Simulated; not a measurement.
Program: an electronic-structure code.

input.yaml

```yaml
crystal:
  lattice:
    - [-4.1801, -4.1801, 0.0]
    - [4.1801, -4.1801, 0.0]
    - [0.0, 0.0, 5.3356]
  atoms:
    - { symbol: Si, position: [0.44907575, 0.4988296, -0.00032441] }
    - { symbol: Si, position: [0.02622359, 0.49879315, 0.26874862] }
    - { symbol: "N", position: [0.16406445, 0.49883556, -0.0003302] }
    - { symbol: O, position: [-0.00912686, 0.19650745, 0.25085434] }
    - { symbol: O, position: [-0.00915324, 0.8010473, 0.25088053] }
    - { symbol: Si, position: [0.52388794, 0.49879054, 0.49966479] }
    - { symbol: Si, position: [0.02624953, 0.49876319, 0.73055613] }
    - { symbol: O, position: [0.21817569, 0.49874847, 0.49963879] }
    - { symbol: O, position: [-0.00908183, 0.19650941, 0.74848739] }
    - { symbol: O, position: [0.82092616, 0.49868098, 0.49968458] }
    - { symbol: O, position: [-0.00911084, 0.80105084, 0.74844818] }
    - { symbol: Si, position: [-0.00339793, -0.00124359, -0.00033537] }
    - { symbol: Si, position: [0.49988106, -0.00116418, 0.24813025] }
    - { symbol: O, position: [0.69410338, -0.00120432, -0.00034178] }
    - { symbol: O, position: [0.51543128, 0.68881377, 0.24240543] }
    - { symbol: O, position: [0.3028223, -0.00121416, -0.00032182] }
    - { symbol: O, position: [0.51534482, 0.3088, 0.24236882] }
    - { symbol: Si, position: [-0.00958429, -0.00118301, 0.49966488] }
    - { symbol: Si, position: [0.49987499, -0.00116561, 0.75121159] }
    - { symbol: O, position: [0.68895058, -0.00110453, 0.49967677] }
    - { symbol: O, position: [0.51535389, 0.6888195, 0.75692207] }
    - { symbol: O, position: [0.30199991, -0.00117642, 0.49966301] }
    - { symbol: O, position: [0.51533916, 0.30880706, 0.7569775] }
total_charge: 1
basis:
  ecutwfc: 420.0
kpoints:
  mp_grid: { grid: [2, 2, 2] }
hamiltonian:
  xc: pbe
  dispersion: d3bj
  pseudopotentials: { kind: paw, paw: { folder: soft_1 } }
scf:
  occupations: { method: fermi_dirac, width: 0.02 }
  lower_state_search: "off"
  max_iter: 69
neb:
  images: 5
  f_tol: 0.05
  initial_path: idpp
  max_iterations: 8
  final_atoms:
    - { symbol: Si, position: [0.55249626, 0.5, 0.0] }
    - { symbol: Si, position: [-0.02475216, 0.5, 0.26911692] }
    - { symbol: "N", position: [-0.16253012, 0.5, 0.0] }
    - { symbol: O, position: [0.01070403, 0.19774505, 0.25117105] }
    - { symbol: O, position: [0.01070403, 0.80225495, 0.25117105] }
    - { symbol: Si, position: [0.47769729, 0.5, 0.5] }
    - { symbol: Si, position: [-0.02475216, 0.5, 0.73088308] }
    - { symbol: O, position: [0.18054382, 0.5, 0.5] }
    - { symbol: O, position: [0.01070403, 0.19774505, 0.74882895] }
    - { symbol: O, position: [0.78327053, 0.5, 0.5] }
    - { symbol: O, position: [0.01070403, 0.80225495, 0.74882895] }
    - { symbol: Si, position: [0.00474418, 0.0, 0.0] }
    - { symbol: Si, position: [0.50171614, 0.0, 0.24842873] }
    - { symbol: O, position: [0.69864415, 0.0, 0.0] }
    - { symbol: O, position: [0.48609529, 0.69000804, 0.24271995] }
    - { symbol: O, position: [0.3073803, 0.0, 0.0] }
    - { symbol: O, position: [0.48609529, 0.30999196, 0.24271995] }
    - { symbol: Si, position: [0.01112568, 0.0, 0.5] }
    - { symbol: Si, position: [0.50171614, 0.0, 0.75157127] }
    - { symbol: O, position: [0.69952741, 0.0, 0.5] }
    - { symbol: O, position: [0.48609529, 0.69000804, 0.75728005] }
    - { symbol: O, position: [0.31267524, 0.0, 0.5] }
    - { symbol: O, position: [0.48609529, 0.30999196, 0.75728005] }
  order_check: true
  spring: -5.0
```

Command:

```bash
$ dft run input.yaml --threads 1 --pin off --max-ram 3072MiB --backend cpu --events-out ev --progress --plain --runs-dir out
```

Problem. What happens when this is run?

Solution. The program refused the input.

```
Error: invalid value for `neb.spring`: must be finite and > 0; got -5 eV/Å²
```

The PBE-D3(BJ) path search behind this (23 atoms in its input) lasted 0.03 s of wall time on one thread of Arm Neoverse V1. The host was shared with other jobs. The program was a development build.
